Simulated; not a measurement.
**InAs: Ta on a In site**

What does Ta on a In site do to the electrons of InAs? The defect is relaxed in a supercell and its densities are compared with the perfect crystal's.

The COD entry's cell or inner coordinates are ideal or old and differ from later refinements, so a difference from it is no clean test against experiment.

Computed with an electronic-structure code (DFT PBE, scalar-relativistic, plane waves, PAW, unless a step's input says otherwise).

## Step 1: The system as given

The structure is cubic, space group F-43m (No. 216). Conventional cell: a = 6.036 Å, b = 6.036 Å, c = 6.036 Å, α = 90.00°, β = 90.00°, γ = 90.00°. In (site symmetry -43m) is surrounded by 4 As at 2.61 Å. As (site symmetry -43m) is surrounded by 4 In at 2.61 Å.

As a file:

```cif
data_structure
_symmetry_space_group_name_H-M 'P 1'
_symmetry_Int_Tables_number 1
_cell_length_a 12.8043
_cell_length_b 12.8043
_cell_length_c 12.8043
_cell_angle_alpha 60.000
_cell_angle_beta 60.000
_cell_angle_gamma 60.000
_cell_volume 1484.40
loop_
_atom_site_label
_atom_site_type_symbol
_atom_site_fract_x
_atom_site_fract_y
_atom_site_fract_z
_atom_site_occupancy
In1 In 0.00000 0.00000 0.00000 1
In2 In 0.00000 0.00000 0.33333 1
In3 In 0.00000 0.00000 0.66667 1
In4 In 0.00000 0.33333 0.00000 1
In5 In 0.00000 0.33333 0.33333 1
In6 In 0.00000 0.33333 0.66667 1
In7 In 0.00000 0.66667 0.00000 1
In8 In 0.00000 0.66667 0.33333 1
In9 In 0.00000 0.66667 0.66667 1
In10 In 0.33333 0.00000 0.00000 1
In11 In 0.33333 0.00000 0.33333 1
In12 In 0.33333 0.00000 0.66667 1
In13 In 0.33333 0.33333 0.00000 1
In14 In 0.33333 0.33333 0.33333 1
In15 In 0.33333 0.33333 0.66667 1
In16 In 0.33333 0.66667 0.00000 1
In17 In 0.33333 0.66667 0.33333 1
In18 In 0.33333 0.66667 0.66667 1
In19 In 0.66667 0.00000 0.00000 1
In20 In 0.66667 0.00000 0.33333 1
In21 In 0.66667 0.00000 0.66667 1
In22 In 0.66667 0.33333 0.00000 1
In23 In 0.66667 0.33333 0.33333 1
In24 In 0.66667 0.33333 0.66667 1
In25 In 0.66667 0.66667 0.00000 1
In26 In 0.66667 0.66667 0.33333 1
In27 In 0.66667 0.66667 0.66667 1
As1 As 0.08333 0.08333 0.08333 1
As2 As 0.08333 0.08333 0.41667 1
As3 As 0.08333 0.08333 0.75000 1
As4 As 0.08333 0.41667 0.08333 1
As5 As 0.08333 0.41667 0.41667 1
As6 As 0.08333 0.41667 0.75000 1
As7 As 0.08333 0.75000 0.08333 1
As8 As 0.08333 0.75000 0.41667 1
As9 As 0.08333 0.75000 0.75000 1
As10 As 0.41667 0.08333 0.08333 1
As11 As 0.41667 0.08333 0.41667 1
As12 As 0.41667 0.08333 0.75000 1
As13 As 0.41667 0.41667 0.08333 1
As14 As 0.41667 0.41667 0.41667 1
As15 As 0.41667 0.41667 0.75000 1
As16 As 0.41667 0.75000 0.08333 1
As17 As 0.41667 0.75000 0.41667 1
As18 As 0.41667 0.75000 0.75000 1
As19 As 0.75000 0.08333 0.08333 1
As20 As 0.75000 0.08333 0.41667 1
As21 As 0.75000 0.08333 0.75000 1
As22 As 0.75000 0.41667 0.08333 1
As23 As 0.75000 0.41667 0.41667 1
As24 As 0.75000 0.41667 0.75000 1
As25 As 0.75000 0.75000 0.08333 1
As26 As 0.75000 0.75000 0.41667 1
As27 As 0.75000 0.75000 0.75000 1
```

The runs take a perfect supercell of 54 atoms; the defect goes to fractional position (0.000, 0.000, 0.000).

## Step 2: The perfect supercell

Input file input.yaml:

```yaml
crystal:
  lattice:
    - [0.0, 9.054, 9.054]
    - [9.054, 0.0, 9.054]
    - [9.054, 9.054, 0.0]
  atoms:
    - { symbol: In, position: [0.0, 0.0, 0.0] }
    - { symbol: In, position: [0.0, 0.0, 0.333333] }
    - { symbol: In, position: [0.0, 0.0, 0.666667] }
    - { symbol: In, position: [0.0, 0.333333, 0.0] }
    - { symbol: In, position: [0.0, 0.333333, 0.333333] }
    - { symbol: In, position: [0.0, 0.333333, 0.666667] }
    - { symbol: In, position: [0.0, 0.666667, 0.0] }
    - { symbol: In, position: [0.0, 0.666667, 0.333333] }
    - { symbol: In, position: [0.0, 0.666667, 0.666667] }
    - { symbol: In, position: [0.333333, 0.0, 0.0] }
    - { symbol: In, position: [0.333333, 0.0, 0.333333] }
    - { symbol: In, position: [0.333333, 0.0, 0.666667] }
    - { symbol: In, position: [0.333333, 0.333333, 0.0] }
    - { symbol: In, position: [0.333333, 0.333333, 0.333333] }
    - { symbol: In, position: [0.333333, 0.333333, 0.666667] }
    - { symbol: In, position: [0.333333, 0.666667, 0.0] }
    - { symbol: In, position: [0.333333, 0.666667, 0.333333] }
    - { symbol: In, position: [0.333333, 0.666667, 0.666667] }
    - { symbol: In, position: [0.666667, 0.0, 0.0] }
    - { symbol: In, position: [0.666667, 0.0, 0.333333] }
    - { symbol: In, position: [0.666667, 0.0, 0.666667] }
    - { symbol: In, position: [0.666667, 0.333333, 0.0] }
    - { symbol: In, position: [0.666667, 0.333333, 0.333333] }
    - { symbol: In, position: [0.666667, 0.333333, 0.666667] }
    - { symbol: In, position: [0.666667, 0.666667, 0.0] }
    - { symbol: In, position: [0.666667, 0.666667, 0.333333] }
    - { symbol: In, position: [0.666667, 0.666667, 0.666667] }
    - { symbol: As, position: [0.083333, 0.083333, 0.083333] }
    - { symbol: As, position: [0.083333, 0.083333, 0.416667] }
    - { symbol: As, position: [0.083333, 0.083333, 0.75] }
    - { symbol: As, position: [0.083333, 0.416667, 0.083333] }
    - { symbol: As, position: [0.083333, 0.416667, 0.416667] }
    - { symbol: As, position: [0.083333, 0.416667, 0.75] }
    - { symbol: As, position: [0.083333, 0.75, 0.083333] }
    - { symbol: As, position: [0.083333, 0.75, 0.416667] }
    - { symbol: As, position: [0.083333, 0.75, 0.75] }
    - { symbol: As, position: [0.416667, 0.083333, 0.083333] }
    - { symbol: As, position: [0.416667, 0.083333, 0.416667] }
    - { symbol: As, position: [0.416667, 0.083333, 0.75] }
    - { symbol: As, position: [0.416667, 0.416667, 0.083333] }
    - { symbol: As, position: [0.416667, 0.416667, 0.416667] }
    - { symbol: As, position: [0.416667, 0.416667, 0.75] }
    - { symbol: As, position: [0.416667, 0.75, 0.083333] }
    - { symbol: As, position: [0.416667, 0.75, 0.416667] }
    - { symbol: As, position: [0.416667, 0.75, 0.75] }
    - { symbol: As, position: [0.75, 0.083333, 0.083333] }
    - { symbol: As, position: [0.75, 0.083333, 0.416667] }
    - { symbol: As, position: [0.75, 0.083333, 0.75] }
    - { symbol: As, position: [0.75, 0.416667, 0.083333] }
    - { symbol: As, position: [0.75, 0.416667, 0.416667] }
    - { symbol: As, position: [0.75, 0.416667, 0.75] }
    - { symbol: As, position: [0.75, 0.75, 0.083333] }
    - { symbol: As, position: [0.75, 0.75, 0.416667] }
    - { symbol: As, position: [0.75, 0.75, 0.75] }
basis:
  ecutwfc: 420
  fft_grid_basis: typed
kpoints:
  mp_grid: { grid: [1, 1, 1] }
hamiltonian:
  xc: pbe
  pseudopotentials: { kind: paw }
scf:
  occupations: { method: gaussian, width: 0.05 }
output:
  forces: true
  stress: false
  eigenvalues: true
  bader: false
  write_density: true
  volumetric_format: npy
```

On the command line:

```sh
$ dft run input.yaml --threads 8 --pin off --max-ram 16384MiB --backend cpu --events-out ev --progress --plain --runs-dir out
```

The log of the run, shortened:

```text
Warning: the atoms were moved onto the symmetric positions of the space group found under crystal.symmetry.tolerance 1.0e-5 (fractional; no operation is sought that the atoms, as they stand in a round, miss by more than twice it, and no atom is moved by as much as it), and the run uses [...]
Warning: RAYON_NUM_THREADS=8 ignored (pool sized by the plan → 8); use --threads N
[...]
Pseudopotentials: kind: paw
Pseudopotential: In, paw, valence charge 13, recommended cutoff 420 eV (normal), In.paw
Pseudopotential: As, paw, valence charge 15, recommended cutoff 420 eV (normal), As.paw
Functional definition: PBE
[...]
Crystal: 54 atoms, lattice volume = 1484.402 Å³
Basis set: ecut = 420 eV, 29003 PW (Γ), exchange–correlation on 180×180×180 points (8 copies of the dense FFT grid, shifted against one another)
[...]
SCF iter   7: F=-282256.794206 eV  HF=-282256.794206 eV  |F-HF|=3.33e-8  |Δ(HF+E_count)|=   3.14e-7  Δρ=1.22e-6  dr2=2.08e-8  ethr=1.32e-11  ⟨swp⟩=15.0  Hψ=2706  notcnv=0
[...]
SCF converged after 7 iterations
Free energy (F): -282256.794206 eV
[...]
E sigma→0 (E₀):  -282256.755640 eV
Entropy (-TS):   -0.077131 eV (-1.428 meV/atom)
Fermi energy:    8.037832 eV
[...]
--- Forces (eV/Å), atoms counted from 1 ---
  atom   1  In    -0.00000000     0.00000000    -0.00000000
  atom   2  In    -0.00000000     0.00000000    -0.00000000
  atom   3  In    -0.00000000    -0.00000000    -0.00000000
  atom   4  In     0.00000000     0.00000000    -0.00000000
  atom   5  In    -0.00000000     0.00000000    -0.00000000
  atom   6  In     0.00000000     0.00000000    -0.00000000
  atom   7  In    -0.00000000     0.00000000    -0.00000000
  atom   8  In    -0.00000000     0.00000000    -0.00000000
[...]
--- Band table (eV) ---
[...]
```

Run time: 16 s. Hardware: 8 threads of Arm Neoverse N1, shared host; peak memory 2.2 GiB.

(Continued in part 2 of 4.)
